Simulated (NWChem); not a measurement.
# CH3Br (bromomethane) at B3LYP-D3(BJ)/6-31G

Wanted: energy and forces of CH3Br (bromomethane). Input form: an ASE script.

The results are computed with NWChem 7.3.0.

3 further runs of the same task are left out: 3 set aside as unsound or not needed.

**Experimental background.**

NIST CCCBDB quotes, for the gas: dipole moment 1.81 D.

How close the calculation comes is told below.

### 1 The system as given

CH3Br: 5 atoms, total charge 0, spin state singlet. SMILES: `CBr`. The coordinates come from a PBE0-D4/def2-TZVP relaxation.

Bond lengths: C1–Br2 1.933 Å, C1–H3 1.086 Å, C1–H4 1.086 Å, C1–H5 1.086 Å. Angles: Br2–C1–H3 108.0°, Br2–C1–H4 108.0°, Br2–C1–H5 108.0°, H3–C1–H4 110.9°, H3–C1–H5 110.9°, H4–C1–H5 110.9°.

### 2 Energy and forces at B3LYP-D3(BJ)/6-31G

ch3br.xyz

```xyz
5
CH3Br
C     -0.106300     0.123600     0.088400
Br     1.001100    -1.164400    -0.833200
H      0.516500     0.973700     0.351300
H     -0.506300    -0.354100     0.978000
H     -0.905000     0.421200    -0.584500
```

run.py

```python
from ase.io import read
from ase.calculators.nwchem import NWChem

atoms = read('ch3br.xyz')

calc = NWChem(
    label='ch3br',
    theory='dft',
    memory='2200 mb',
    basis='6-31G',
    basispar='spherical bse',
    dft={'xc': 'b3lyp', 'mult': '1', 'disp': 'vdw 4', 'grid': 'fine', 'direct': None, 'iterations': '200'},
)
atoms.calc = calc

forces = atoms.get_forces()
print("Total energy (eV):", round(atoms.get_potential_energy(), 6))
print("forces (eV/A):")
for s, f in zip(atoms.symbols, forces):
    print(f"{s:2s} {f[0]:10.5f} {f[1]:10.5f} {f[2]:10.5f}")
print("dipole (e A):", atoms.get_dipole_moment().round(4))
```

On the command line:

```bash
$ export ASE_NWCHEM_COMMAND="nwchem PREFIX.nwi > PREFIX.nwo"
$ python run.py
```

What it wrote:

```text
Total energy (eV): -71122.732792
forces (eV/A):
C    -0.57104    0.66895    0.48254
Br    0.77678   -0.90364   -0.64674
H    -0.04078    0.09816    0.05903
H    -0.07410    0.05466    0.08037
H    -0.09086    0.08186    0.02473
dipole (e A): [-0.2492  0.2898  0.2074]
```

The calculator wrote ch3br.nwi:

```
title "ch3br"

permanent_dir ch3br

scratch_dir ch3br

start ch3br

geometry units angstrom nocenter noautosym noautoz
  C  -1.0630000000000001e-01 1.2360000000000000e-01 8.8400000000000006e-02
  Br 1.0011000000000001e+00 -1.1644000000000001e+00 -8.3320000000000005e-01
  H  5.1649999999999996e-01 9.7370000000000001e-01 3.5130000000000000e-01
  H  -5.0629999999999997e-01 -3.5410000000000003e-01 9.7799999999999998e-01
  H  -9.0500000000000003e-01 4.2120000000000002e-01 -5.8450000000000002e-01
end

memory 2200 mb

basis spherical bse noprint
   * library 6-31G
end

dft
  xc b3lyp
  mult 1
  disp vdw 4
  grid fine
  direct
  iterations 200
end

task dft gradient
```

ch3br.nwo (excerpt; [...] marks lines left out):

```text
[...]
          Wavefunction type:  closed shell.
          No. of atoms     :     5
          No. of electrons :    44
[...]
          Charge           :     0
          Spin multiplicity:     1
[...]
          AO basis - number of functions:    42
[...]
              XC Information
              --------------
                         B3LYP Method XC Potential
                     Hartree-Fock (Exact) Exchange  0.200
                        Slater Exchange Functional  0.800 local
                    Becke 1988 Exchange Functional  0.720 non-local
              Lee-Yang-Parr Correlation Functional  0.810
                  VWN I RPA Correlation Functional  0.190 local
[...]
 d= 0,ls=0.0,diis     1  -2613.6836049662 -2.70D+03  1.83D-02  2.36D-01     0.7
[...]
 d= 0,ls=0.0,diis     6  -2613.7122426650 -6.08D-07  5.19D-06  1.28D-07     2.7
         Total DFT energy =    -2613.712242664998
      One electron energy =    -3813.974371692178
           Coulomb energy =     1208.766411124262
    Exchange-Corr. energy =      -97.959698701377
 Nuclear repulsion energy =       89.459749693584
    Dispersion correction =       -0.004333089288
[...]
  wavefunction    = closed shell
                         DFT ENERGY GRADIENTS
    atom               coordinates                        gradient
                 x          y          z           x          y          z
   1 C      -0.200878   0.233570   0.167052    0.011105  -0.013009  -0.009384
   2 Br      1.891805  -2.200397  -1.574520   -0.015106   0.017573   0.012577
   3 H       0.976043   1.840026   0.663861    0.000793  -0.001909  -0.001148
   4 H      -0.956768  -0.669152   1.848152    0.001441  -0.001063  -0.001563
   5 H      -1.710202   0.795953  -1.104545    0.001767  -0.001592  -0.000481
[...]
```

Wall time 5.1 s (1 thread of Intel Xeon 6975P-C (Granite Rapids), shared host); peak memory 0.12 GiB.

### 3 Outcome

Level: B3LYP-D3(BJ)/6-31G.

| quantity | value |
| --- | --- |
| total energy | -2613.71224 Eh |
| dipole moment | 2.09 D |
| HOMO energy | -7.57 eV |
| LUMO energy | 0.06 eV |
| HOMO–LUMO gap | 7.63 eV |
| dispersion energy | -11.38 kJ/mol |
| largest force on an atom | 1.356 eV/Å |

**Reading.** The largest force is 1.36 eV/Å: the shape isn't a stationary point for this species at this level. The measured dipole moment is 1.81 D (NIST CCCBDB); the computed value is 0.28 D (15 %) too high.
